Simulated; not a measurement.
**Ta4N5: one candidate structure**

Aim: relax Ta4N5 from this start, structure listed in a database for this formula (I4/m, No. 87), and see where it ends.

Computed with an electronic-structure code (DFT r2SCAN, scalar-relativistic, plane waves, PAW, unless a step's input says otherwise).

1 further run of the same task is left out (set aside as unsound or not needed).

### 1 Starting point

The structure is tetragonal, space group I4/m (No. 87). Conventional cell: a = 6.873 Å, b = 6.873 Å, c = 4.275 Å, α = 90.00°, β = 90.00°, γ = 90.00°. Ta (site symmetry m) has 6 N at 2.07 to 2.21 Å as nearest neighbours. N (site symmetry 4/m) has 4 Ta at 2.07 Å as nearest neighbours. Around N (site symmetry m) lie 5 Ta at 2.15 to 2.21 Å.

Coordinates:

```
Ta N
1.0
    -3.43627    3.43627    2.13748
     3.43627   -3.43627    2.13748
     3.43627    3.43627   -2.13748
Ta N
4 5
Direct
  0.78282 0.60542 0.38825
  0.39458 0.78282 0.17740
  0.60542 0.21718 0.82260
  0.21718 0.39458 0.61175
  0.50000 0.50000 0.00000
  0.90847 0.30904 0.21751
  0.69096 0.90847 0.59943
  0.30904 0.09153 0.40057
  0.09153 0.69096 0.78249
```

### 2 Probe: one point at the start

Input file input.yaml:

```yaml
crystal:
  lattice:
    - [-3.4362702628, 3.4362702628, 2.1374763015]
    - [3.4362702628, -3.4362702628, 2.1374763015]
    - [3.4362702628, 3.4362702628, -2.1374763015]
  atoms:
    - { symbol: Ta, position: [0.78282472, 0.60542174, 0.38824646] }
    - { symbol: Ta, position: [0.39457826, 0.78282472, 0.17740297] }
    - { symbol: Ta, position: [0.60542175, 0.21717528, 0.82259703] }
    - { symbol: Ta, position: [0.21717528, 0.39457825, 0.61175354] }
    - { symbol: "N", position: [0.5, 0.5, 0.0] }
    - { symbol: "N", position: [0.90846657, 0.30903948, 0.21750605] }
    - { symbol: "N", position: [0.69096052, 0.90846657, 0.59942709] }
    - { symbol: "N", position: [0.30903948, 0.09153343, 0.40057291] }
    - { symbol: "N", position: [0.09153343, 0.69096052, 0.78249395] }
basis:
  ecutwfc: 500
kpoints:
  mp_grid: { grid: [6, 6, 6] }
hamiltonian:
  xc: r2scan
scf:
  occupations: { method: gaussian, width: 0.1 }
  lower_state_search: "off"
output:
  forces: true
  stress: true
  eigenvalues: true
```

The run is started by

```console
$ dft run input.yaml --threads 4 --pin off --max-ram 8192MiB --backend cpu --events-out ev --progress --plain --runs-dir out
```

The program printed, shortened:

```text
Warning: RAYON_NUM_THREADS=4 ignored (pool sized by the plan → 4); use --threads N
[...]
Pseudopotentials: kind: paw
Pseudopotential: Ta, paw, valence charge 13, recommended cutoff 500 eV (meta_gga), Ta.paw
Pseudopotential: N, paw, valence charge 5, recommended cutoff 500 eV (meta_gga), N.paw
Functional definition: r2SCAN
[...]
Crystal: 9 atoms, lattice volume = 100.957 Å³
Basis set: ecut = 500 eV, 2567 PW (Γ), exchange–correlation on 160×160×160 points (64 copies of the dense FFT grid, shifted against one another)
Bands: 48, of which v1, the nominal top of the filled ones, is band 39 counted from 1 (38 counted from 0)
Symmetry: 8 space group operations
Space group: I4/m (ITA 87), of the structure as read, at distance tolerance 4.7e-5 Å
k-points: 36 of 216
[...]
SCF iter   1: F=-41712.687803 eV  HF=-41712.471239 eV  |F-HF|=2.17e-1  |Δ(HF+E_count)|=         —  Δρ=1.15e-2  dr2=8.95e-2  dr2_τ=6.33e-1  ethr=1.77e-3  ⟨swp⟩=6.8  Hψ=7284  notcnv=0  defer=1
[...]
SCF iter   8: F=-41712.718880 eV  HF=-41712.718880 eV  |F-HF|=2.10e-9  |Δ(HF+E_count)|=   4.59e-7  Δρ=3.67e-6  dr2=1.48e-8  dr2_τ=1.30e-9  ethr=1.30e-10  ⟨swp⟩=12.1  Hψ=8318  notcnv=0
[...]
SCF converged after 8 iterations
Free energy (F): -41712.718880 eV
[...]
E sigma→0 (E₀):  -41712.714365 eV
Entropy (-TS):   -0.009030 eV (-1.003 meV/atom)
Fermi energy:    18.093887 eV
[...]
--- Forces (eV/Å), atoms counted from 1 ---
  atom   1  Ta    -0.04244227     0.05951476     0.00000000
  atom   2  Ta     0.05951476     0.04244227     0.00000000
  atom   3  Ta    -0.05951476    -0.04244227     0.00000000
  atom   4  Ta     0.04244227    -0.05951476    -0.00000000
  atom   5  N      0.00000000    -0.00000000     0.00000000
  atom   6  N      0.05269565    -0.00246573    -0.00000000
  atom   7  N     -0.00246573    -0.05269565     0.00000000
  atom   8  N      0.00246573     0.05269565     0.00000000
[...]
--- Stress (GPa, compression-positive) ---
       -1.909123       0.000001       0.000000
       -0.000001      -1.909123       0.000000
        0.000000       0.000000      -0.409595
  P = ⅓ Tr σ = -1.4093 GPa (-14.093 kbar)
--- Band table (eV; the first three rows and the last of 36) ---
[...]
```

It took 7.2 s on 4 threads of Arm Neoverse V1, shared host; peak memory 0.79 GiB.

The probe gives pressure -1.4 GPa, largest force 0.07 eV/Å, gap on this mesh none (metal). The gap decides the next run's mesh: 10×10×10 points.

### 3 Full relaxation

Changes to input.yaml since step 2:

```diff
@@ -18,3 +18,3 @@
 kpoints:
-  mp_grid: { grid: [6, 6, 6] }
+  mp_grid: { grid: [10, 10, 10] }
 hamiltonian:
@@ -23,3 +23,2 @@
   occupations: { method: gaussian, width: 0.1 }
-  lower_state_search: "off"
 output:
@@ -28 +27,6 @@
   eigenvalues: true
+relax:
+  adjacent_minimum: "off"
+  f_tol: 0.01
+  max_steps: 80
+  cell: { stress_tol: 0.05 }
```

The run is started by

```console
$ dft run input.yaml --threads 4 --pin off --max-ram 8192MiB --backend cpu --events-out ev --progress --plain --runs-dir out
```

The program printed:

```text
Warning: RAYON_NUM_THREADS=4 ignored (pool sized by the plan → 4); use --threads N
Engine: dft, aarch64-unknown-linux-gnu
[... 4 set-up lines as earlier in the session ...]
  parameter k0 = 0.174
  parameter k1 = 0.065
  parameter a1 = 4.9479
  exchange = r2scan_x(k0 = k0, k1 = k1, a1 = a1)
  correlation = r2scan_c
Crystal: 9 atoms, lattice volume = 100.957 Å³
Basis set: ecut = 500 eV, 2567 PW (Γ), exchange–correlation on 160×160×160 points (64 copies of the dense FFT grid, shifted against one another)
Bands: 48, of which v1, the nominal top of the filled ones, is band 39 counted from 1 (38 counted from 0)
[... 2 set-up lines as earlier in the session ...]
k-points: 144 of 1000
Non-local potential: Ta, projectors of the file, l = 0: 3, l = 1: 2, l = 2: 2, l = 3: 1
Non-local potential: N, projectors of the file, l = 0: 2, l = 1: 2, l = 2: 1
PAW form: soft (Blöchl's): semilocal exchange-correlation on the pseudo side does not see the compensation charge
PAW frozen core: Ta, regenerated for the run's functional (the file was generated under x = pbe(κ = 0.804, μ = 0.2195149727645171), c = pbe(β = 0.06672455060314922))
PAW frozen core: N, regenerated for the run's functional (the file was generated under x = pbe(κ = 0.804, μ = 0.2195149727645171), c = pbe(β = 0.06672455060314922))
PAW one-centre angular grid: Ta, 590 points (default); XC on 160 Gauss nodes
PAW one-centre angular grid: N, 302 points (default); XC on 160 Gauss nodes
Initial density: superposition of atomic densities (neutral atoms: chi_scale 0, normalization atom), corrected by the library's trained network
Initial wavefunctions: pseudopotential atomic-orbital guess
Functional: x = r2scan, c = r2scan; τ floored in thin density (d = 2e-4 eV/Å³)
SCF iter   1: F=—  HF=-41712.502097 eV  |F-HF|=—  |Δ(HF+E_count)|=         —  Δρ=1.13e-2  dr2=8.43e-2  dr2_τ=6.30e-1  ethr=1.77e-3  ⟨swp⟩=6.8  Hψ=28593  notcnv=0
preconditioner: auto → LDOS  [metal: Δε(μ)=0.014 eV  Ē_g=10.281 eV  σ=0.100 eV  W_gap=0.08  n_scr=36 (ndim 8)  ℏωp=24.8 eV  f_vac=0.018  D(μ)=1.75/eV (n_scr^D=12)  β→1.0]
SCF iter   2: F=—  HF=-41712.752432 eV  |F-HF|=—  |Δ(HF+E_count)|=   2.50e-1  Δρ=3.95e-3  dr2=1.72e-2  dr2_τ=2.51e-3  ethr=1.09e-4  ⟨swp⟩=2.0  Hψ=13950  notcnv=0  defer=427
SCF iter   3: F=—  HF=-41712.757208 eV  |F-HF|=—  |Δ(HF+E_count)|=   4.78e-3  Δρ=4.91e-3  dr2=3.18e-2  dr2_τ=3.00e-3  ethr=2.23e-5  ⟨swp⟩=3.0  Hψ=11416  notcnv=0  defer=427
SCF iter   4: F=—  HF=-41712.750509 eV  |F-HF|=—  |Δ(HF+E_count)|=   6.70e-3  Δρ=5.26e-4  dr2=2.95e-4  dr2_τ=3.88e-5  ethr=2.23e-5  ⟨swp⟩=2.0  Hψ=9995  notcnv=0  defer=425
SCF iter   5: F=—  HF=-41712.750571 eV  |F-HF|=—  |Δ(HF+E_count)|=   6.20e-5  Δρ=1.41e-4  dr2=1.56e-5  dr2_τ=2.48e-6  ethr=3.83e-7  ⟨swp⟩=2.0  Hψ=10277  notcnv=0  defer=422
SCF iter   6: F=—  HF=-41712.750580 eV  |F-HF|=—  |Δ(HF+E_count)|=   8.71e-6  Δρ=4.34e-5  dr2=1.27e-6  dr2_τ=2.42e-7  ethr=2.03e-8  ⟨swp⟩=2.0  Hψ=9944  notcnv=0  defer=422
SCF iter   7: F=—  HF=-41712.750583 eV  |F-HF|=—  |Δ(HF+E_count)|=   2.99e-6  Δρ=1.39e-5  dr2=1.14e-7  dr2_τ=4.47e-9  ethr=1.64e-9  ⟨swp⟩=2.0  Hψ=11485  notcnv=0  defer=422
SCF iter   8: F=-41712.750583 eV  HF=-41712.750583 eV  |F-HF|=4.95e-9  |Δ(HF+E_count)|=   4.47e-7  Δρ=2.47e-6  dr2=4.97e-9  dr2_τ=3.55e-10  ethr=1.30e-10  ⟨swp⟩=11.8  Hψ=31377  notcnv=0
SCF 1 converged in 8 iterations: F = -41712.750583 eV  dr2 = 4.97e-9
relax step   1: F+E_penalty+E_count = -41712.75058309 eV  Δ(F+E_penalty+E_count) = +0.000e0 eV  max|allowed force component| = 3.783e-2 eV/Å  Δτ_max = 0.0000 Å  P = -1.445 GPa  Ω = 100.957 Å³  (8 SCF iters, dr2 threshold 1.00e-7 eV, accepted)
Crystal: 9 atoms, lattice volume = 100.283 Å³
Initial density: handed on by an earlier stage of this run
Initial wavefunctions: those handed on with the density
iter 1 solved again at ethr=1.01e-6 eV; its pass at ethr=3.10e-3 eV (dr2=7.77e-4 eV) is discarded
SCF iter   1: F=—  HF=-41712.749089 eV  |F-HF|=—  |Δ(HF+E_count)|=         —  Δρ=8.78e-4  dr2=7.34e-4  dr2_τ=5.66e-3  ethr=1.01e-6  ⟨swp⟩=3.7  Hψ=38346  notcnv=0
preconditioner: auto → LDOS  [metal: Δε(μ)=0.011 eV  Ē_g=10.266 eV  σ=0.100 eV  W_gap=0.06  n_scr=36 (ndim 8)  ℏωp=24.9 eV  f_vac=0.017  D(μ)=1.69/eV (n_scr^D=12)  β→1.0]
SCF iter   2: F=—  HF=-41712.753441 eV  |F-HF|=—  |Δ(HF+E_count)|=   4.35e-3  Δρ=3.55e-4  dr2=1.26e-4  dr2_τ=1.94e-5  ethr=9.53e-7  ⟨swp⟩=2.0  Hψ=11905  notcnv=0
SCF iter   3: F=—  HF=-41712.753433 eV  |F-HF|=—  |Δ(HF+E_count)|=   7.61e-6  Δρ=2.32e-4  dr2=7.30e-5  dr2_τ=6.88e-6  ethr=1.63e-7  ⟨swp⟩=2.0  Hψ=11814  notcnv=0
SCF iter   4: F=—  HF=-41712.753420 eV  |F-HF|=—  |Δ(HF+E_count)|=   1.35e-5  Δρ=4.89e-5  dr2=2.11e-6  dr2_τ=6.32e-7  ethr=9.48e-8  ⟨swp⟩=2.0  Hψ=9820  notcnv=0
SCF iter   5: F=-41712.753420 eV  HF=-41712.753420 eV  |F-HF|=1.10e-7  |Δ(HF+E_count)|=   2.04e-7  Δρ=1.64e-5  dr2=2.25e-7  dr2_τ=8.27e-8  ethr=1.17e-9  ⟨swp⟩=7.3  Hψ=32754  notcnv=0
SCF 2 converged in 5 iterations: F = -41712.753420 eV  dr2 = 2.25e-7
relax step   2: F+E_penalty+E_count = -41712.75341974 eV  Δ(F+E_penalty+E_count) = -2.837e-3 eV  max|allowed force component| = 2.347e-2 eV/Å  Δτ_max = 0.0035 Å  P = +0.653 GPa  Ω = 100.283 Å³  energy of the carried Pulay correction = +3.091e-4 eV  (5 SCF iters, dr2 threshold 9.00e-7 eV, accepted)
Crystal: 9 atoms, lattice volume = 100.474 Å³
iter 1 solved again at ethr=9.82e-8 eV; its pass at ethr=3.10e-3 eV (dr2=7.56e-5 eV) is discarded
SCF iter   1: F=—  HF=-41712.753415 eV  |F-HF|=—  |Δ(HF+E_count)|=         —  Δρ=2.50e-4  dr2=6.83e-5  dr2_τ=4.81e-4  ethr=9.82e-8  ⟨swp⟩=3.1  Hψ=35155  notcnv=0
preconditioner: auto → LDOS  [metal: Δε(μ)=0.012 eV  Ē_g=10.247 eV  σ=0.100 eV  W_gap=0.07  n_scr=36 (ndim 8)  ℏωp=24.9 eV  f_vac=0.017  D(μ)=1.70/eV (n_scr^D=12)  β→1.0]
SCF iter   2: F=—  HF=-41712.753788 eV  |F-HF|=—  |Δ(HF+E_count)|=   3.73e-4  Δρ=1.18e-4  dr2=2.08e-5  dr2_τ=2.18e-6  ethr=8.87e-8  ⟨swp⟩=2.0  Hψ=11917  notcnv=0
SCF iter   3: F=—  HF=-41712.753783 eV  |F-HF|=—  |Δ(HF+E_count)|=   5.20e-6  Δρ=3.90e-5  dr2=2.53e-6  dr2_τ=1.60e-7  ethr=2.70e-8  ⟨swp⟩=2.0  Hψ=11896  notcnv=0
SCF iter   4: F=-41712.753782 eV  HF=-41712.753782 eV  |F-HF|=8.39e-8  |Δ(HF+E_count)|=   4.85e-7  Δρ=1.28e-5  dr2=1.58e-7  dr2_τ=2.33e-8  ethr=1.17e-9  ⟨swp⟩=6.7  Hψ=30748  notcnv=0
SCF 3 converged in 4 iterations: F = -41712.753782 eV  dr2 = 1.58e-7
relax step   3: F+E_penalty+E_count = -41712.75378206 eV  Δ(F+E_penalty+E_count) = -3.623e-4 eV  max|allowed force component| = 9.811e-3 eV/Å  Δτ_max = 0.0008 Å  P = +0.036 GPa  Ω = 100.474 Å³  energy of the carried Pulay correction = +2.213e-4 eV  (4 SCF iters, dr2 threshold 9.00e-7 eV, accepted)
Crystal: 9 atoms, lattice volume = 100.482 Å³
iter 1 solved again at ethr=2.56e-8 eV; its pass at ethr=3.10e-3 eV (dr2=1.97e-5 eV) is discarded
SCF iter   1: F=—  HF=-41712.753762 eV  |F-HF|=—  |Δ(HF+E_count)|=         —  Δρ=1.35e-4  dr2=2.01e-5  dr2_τ=1.91e-4  ethr=2.56e-8  ⟨swp⟩=2.5  Hψ=31375  notcnv=0
preconditioner: auto → LDOS  [metal: Δε(μ)=0.017 eV  Ē_g=10.248 eV  σ=0.100 eV  W_gap=0.09  n_scr=36 (ndim 8)  ℏωp=24.8 eV  f_vac=0.017  D(μ)=1.69/eV (n_scr^D=12)  β→1.0]
SCF iter   2: F=—  HF=-41712.753796 eV  |F-HF|=—  |Δ(HF+E_count)|=   3.33e-5  Δρ=6.99e-5  dr2=1.26e-5  dr2_τ=5.46e-7  ethr=2.56e-8  ⟨swp⟩=2.0  Hψ=11915  notcnv=0
SCF iter   3: F=—  HF=-41712.753789 eV  |F-HF|=—  |Δ(HF+E_count)|=   6.73e-6  Δρ=2.02e-5  dr2=4.39e-7  dr2_τ=4.70e-8  ethr=1.64e-8  ⟨swp⟩=2.0  Hψ=11602  notcnv=0
SCF iter   4: F=—  HF=-41712.753790 eV  |F-HF|=—  |Δ(HF+E_count)|=   6.06e-7  Δρ=1.19e-5  dr2=1.61e-7  dr2_τ=2.16e-8  ethr=5.70e-10  ⟨swp⟩=2.1  Hψ=10564  notcnv=0
SCF iter   5: F=-41712.753790 eV  HF=-41712.753790 eV  |F-HF|=1.01e-9  |Δ(HF+E_count)|=   2.95e-8  Δρ=2.37e-6  dr2=4.49e-9  dr2_τ=1.50e-9  ethr=1.55e-11  ⟨swp⟩=4.1  Hψ=30304  notcnv=0
SCF 4 converged in 5 iterations: F = -41712.753790 eV  dr2 = 4.49e-9
relax step   4: F+E_penalty+E_count = -41712.75378952 eV  Δ(F+E_penalty+E_count) = -7.455e-6 eV  max|allowed force component| = 8.158e-3 eV/Å  Δτ_max = 0.0013 Å  P = -0.011 GPa  Ω = 100.482 Å³  energy of the carried Pulay correction = +2.176e-4 eV  (5 SCF iters, dr2 threshold 1.19e-8 eV, accepted)
Initial wavefunctions: pseudopotential atomic-orbital guess (no wavefunctions were taken with the density)
iter 1 solved again at ethr=3.97e-8 eV; its pass at ethr=3.10e-3 eV (dr2=3.06e-5 eV) is discarded
SCF iter   1: F=—  HF=-41712.753582 eV  |F-HF|=—  |Δ(HF+E_count)|=         —  Δρ=1.23e-5  dr2=1.93e-8  dr2_τ=1.17e-7  ethr=3.97e-8  ⟨swp⟩=5.0  Hψ=52753  notcnv=0
SCF iter   2: F=—  HF=-41712.753582 eV  |F-HF|=—  |Δ(HF+E_count)|=   3.92e-7  Δρ=3.16e-6  dr2=1.17e-8  dr2_τ=1.11e-9  ethr=2.50e-11  ⟨swp⟩=3.0  Hψ=14775  notcnv=0
SCF iter   3: F=—  HF=-41712.753582 eV  |F-HF|=—  |Δ(HF+E_count)|=  4.44e-10  Δρ=2.74e-6  dr2=9.68e-9  dr2_τ=1.01e-9  ethr=1.51e-11  ⟨swp⟩=2.4  Hψ=10251  notcnv=0
SCF iter   4: F=—  HF=-41712.753582 eV  |F-HF|=—  |Δ(HF+E_count)|=   1.70e-9  Δρ=1.05e-6  dr2=1.40e-9  dr2_τ=1.77e-11  ethr=1.26e-11  ⟨swp⟩=2.0  Hψ=8868  notcnv=0
SCF iter   5: F=-41712.753582 eV  HF=-41712.753582 eV  |F-HF|=5.82e-11  |Δ(HF+E_count)|=  2.98e-10  Δρ=2.06e-7  dr2=5.17e-11  dr2_τ=6.83e-13  ethr=1.00e-12  ⟨swp⟩=5.9  Hψ=33190  notcnv=0
SCF 5 converged in 5 iterations: F = -41712.753582 eV  dr2 = 5.17e-11
relax step   5: F+E_penalty+E_count = -41712.75358246 eV  Δ(F+E_penalty+E_count) = +2.071e-4 eV  max|allowed force component| = 8.161e-3 eV/Å  Δτ_max = 0.0000 Å  P = -0.011 GPa  Ω = 100.482 Å³  stress off target by 2.68e-2 GPa  SCF on the basis re-selected at this cell (its energy is not comparable with the rows above)  (5 SCF iters)
basis re-selected at this cell: Δ(F+E_penalty+E_count) = +2.071e-4 eV, ΔP = -0.000 GPa vs the last step (what re-selecting the basis moved, of the pressure what is left beyond the Pulay correction that the steps carried, after the strain that the cell walked since its last selection, with what the two solves' SCF thresholds leave and, on support functions, any second-order correction that the steps lacked; it is no measure of the basis error at this ecutwfc). This SCF's stress stands 2.68e-2 GPa from its target on what of the cell is left free (relax.cell.stress_tol is 5.00e-2 GPa) and its largest allowed force component is 8.16e-3 eV/Å (relax.f_tol is 1.00e-2 eV/Å): within both
SCF converged after 5 iterations
Free energy (F): -41712.753582 eV
Harris-Foulkes:  -41712.753582 eV  (|F-HF|=5.82e-11)
Internal energy: -41712.745130 eV  (E = F + TS)
E sigma→0 (E₀):  -41712.749356 eV
Entropy (-TS):   -0.008453 eV (-0.939 meV/atom)
Fermi energy:    18.252105 eV
--- Per-component energies (eV) ---
  E_band       = -417.742771
  E_kinetic    = 2133.169847
  E_local      = -3243.761249  (includes V_loc(G=0)·N_el)
  E_nonlocal   = 283.404668
  E_hartree    = 1119.449324
  E_xc         = -1121.180831
  E_vxc        = -1316.557983  (∫ρ·V_xc dr)
  E_paw        = -34337.208130  (= ΣΔE_a)
  E_vpaw       = -581.335303  (= ΣTr[D̂ρ^β])
  E_aug_tail   = 0.000418  (compensation charges beyond the density's cutoff)
  E_vtau       = 68.438186  (kinetic-family band-sum trace: ∫τ·v_τ [+ j·A + Jᵃ·Aᵃ] dr)
  E_ewald      = -6543.446233
  E_core_change = -3.172944  (= ΣΔE_core)
  E_smearing   = -0.008453  (= −TS)
  E_closure    = 0.000000  (closes the sum)
  Σ components = -41712.753582   (vs F -41712.753582, Δ=0.00e0)
--- Forces (eV/Å), atoms counted from 1 ---
  atom   1  Ta     0.00816112     0.00321077    -0.00000000
  atom   2  Ta     0.00321077    -0.00816112     0.00000000
  atom   3  Ta    -0.00321077     0.00816112     0.00000000
  atom   4  Ta    -0.00816112    -0.00321077     0.00000000
  atom   5  N     -0.00000000    -0.00000000     0.00000000
  atom   6  N      0.00607726     0.00595803     0.00000000
  atom   7  N      0.00595803    -0.00607726    -0.00000000
  atom   8  N     -0.00595803     0.00607726     0.00000000
  atom   9  N     -0.00607726    -0.00595803     0.00000000
  max |Σ_I F_I| component: 1.73e-18 eV/Å
--- Stress (GPa, compression-positive) ---
       -0.002695       0.000000       0.000000
       -0.000000      -0.002695       0.000000
        0.000000       0.000000      -0.026831
  P = ⅓ Tr σ = -0.0107 GPa (-0.107 kbar)
--- Band table (eV; the first three rows and the last of 144) ---
  k-point 0: bands = ["-53.0114", "-52.9375", "-52.9306", "-52.9306", "-19.2465", "-19.2356", "-19.0968", "-19.0968", "-19.0760", "-19.0760", "-18.8784", "-18.7693", "-18.7177", "-18.6706", "-18.5562", "-18.5562", "-0.6797", "1.1004", "1.1004", "1.5160", "1.7577", "10.5789", "10.5789", "11.0699", "11.2854", "11.5516", "12.1227", "12.1227", "12.3183", "12.4422", "12.9456", "12.9456", "13.4993", "15.2645", "15.3740", "15.3740", "16.7928", "16.7928", "17.1714", "18.8246", "19.3397", "19.4119", "19.4119", "19.7230", "19.7230", "20.0536", "20.7614", "22.0226"]
  k-point 1: bands = ["-53.0099", "-52.9417", "-52.9305", "-52.9281", "-19.2541", "-19.2252", "-19.1107", "-19.0839", "-19.0789", "-19.0765", "-18.8674", "-18.7603", "-18.7191", "-18.6729", "-18.5716", "-18.5562", "-0.6207", "1.0413", "1.0995", "1.4886", "1.7773", "10.4677", "10.5025", "11.2371", "11.3093", "11.5133", "12.0899", "12.2833", "12.4448", "12.4881", "12.9323", "13.0053", "13.4019", "15.0537", "15.1689", "15.3021", "16.7050", "16.7706", "17.3227", "18.5968", "19.2597", "19.4354", "19.5877", "19.7294", "19.9293", "20.2667", "20.9328", "22.1006"]
  k-point 2: bands = ["-53.0055", "-52.9495", "-52.9302", "-52.9250", "-19.2717", "-19.1885", "-19.1446", "-19.1019", "-19.0779", "-19.0397", "-18.8405", "-18.7408", "-18.7227", "-18.6800", "-18.6143", "-18.5562", "-0.4518", "0.9110", "1.0950", "1.4069", "1.7980", "10.3182", "10.4045", "11.3759", "11.3994", "11.6052", "12.1038", "12.4553", "12.5051", "12.8036", "12.8946", "13.1750", "13.2390", "14.3775", "14.9429", "15.1417", "16.3818", "16.6967", "17.5620", "18.5107", "19.2858", "19.3955", "19.5481", "19.7865", "20.5552", "20.5913", "21.3529", "22.0711"]
  k-point 143: bands = ["-52.9702", "-52.9702", "-52.9408", "-52.9294", "-19.2655", "-19.2581", "-19.1164", "-19.0367", "-19.0367", "-18.9144", "-18.8253", "-18.8253", "-18.7623", "-18.7623", "-18.6586", "-18.5237", "0.6400", "0.7916", "0.7916", "0.9676", "1.5039", "10.4183", "10.4183", "10.8178", "10.8566", "11.9049", "13.0039", "13.0039", "13.0682", "13.1695", "13.1965", "13.1965", "13.2437", "14.1614", "14.3770", "14.3770", "14.8392", "16.1576", "16.4345", "17.7801", "17.7801", "20.8084", "21.0077", "21.0077", "21.5710", "21.6598", "21.6598", "21.7996"]
--- Relaxed structure (4 steps of the walk, 4 accepted, 1 SCFs on fresh bases) ---
  F+E_penalty+E_count = -41712.75358246 eV   max|allowed force component| = 8.161e-3 eV/Å   (the final SCF, on the basis selected at the relaxed cell)
  cell:  # Å, volume = 100.4818 Å³
    - [-3.432593766869042, 3.432593766869042, 2.131977741401104]
    - [3.432593766869042, -3.432593766869042, 2.131977741401104]
    - [3.432593766869042, 3.432593766869042, -2.131977741401104]
  atoms:
    - { symbol: Ta, position: [0.7829440316901612, 0.6055433065941539, 0.38848733828431536] }
    - { symbol: Ta, position: [0.39445669340584577, 0.7829440316901612, 0.17740072509600713] }
    - { symbol: Ta, position: [0.6055433065941543, 0.21705596830983864, 0.822599274903993] }
    - { symbol: Ta, position: [0.21705596830983867, 0.3944566934058459, 0.6115126617156846] }
    - { symbol: N, position: [0.4999999999999998, 0.4999999999999999, 5.696837286252321e-21] }
    - { symbol: N, position: [0.9082562020438061, 0.3084258504696521, 0.21668205251345823] }
    - { symbol: N, position: [0.6915741495303477, 0.9082562020438059, 0.5998303515741539] }
    - { symbol: N, position: [0.3084258504696522, 0.09174379795619396, 0.4001696484258462] }
    - { symbol: N, position: [0.09174379795619389, 0.6915741495303478, 0.7833179474865417] }
```

It took 1.9 min on 4 threads of Arm Neoverse V1, shared host; peak memory 1.1 GiB.

The steps of the relaxation:

```
step  E - E(step 1) (eV/cell)  largest force component (eV/Å)  pressure (GPa)  volume (Å³)
   1                   0.0000                          0.0378           -1.44       100.96
   2                  -0.0028                          0.0235            0.65       100.28
   3                  -0.0032                          0.0098            0.04       100.47
   4                  -0.0032                          0.0082           -0.01       100.48
   5                  -0.0030                          0.0082           -0.01       100.48
```

Step 1 is the start. Step 5 repeats the geometry before it on a plane-wave basis chosen anew for that cell, so its energy need not be comparable with the rows above.

Lengths and angles in the start's conventional setting:

|  | before | after | change |
| --- | --- | --- | --- |
| a (Å) | 6.873 | 6.865 | -0.1 % |
| b (Å) | 6.873 | 6.865 | -0.1 % |
| c (Å) | 4.275 | 4.264 | -0.3 % |
| volume (Å³/atom) | 11.22 | 11.16 | -0.5 % |
| shortest distance (Å) | 2.074 | 2.073 | -0.1 % |
| space group (0.01 Å) | I4/m | I4/m | same |

Forces and stress were held to the start's 8 operations: a distortion of lower symmetry was not tested.

(Part 1 of 2 ends here.)
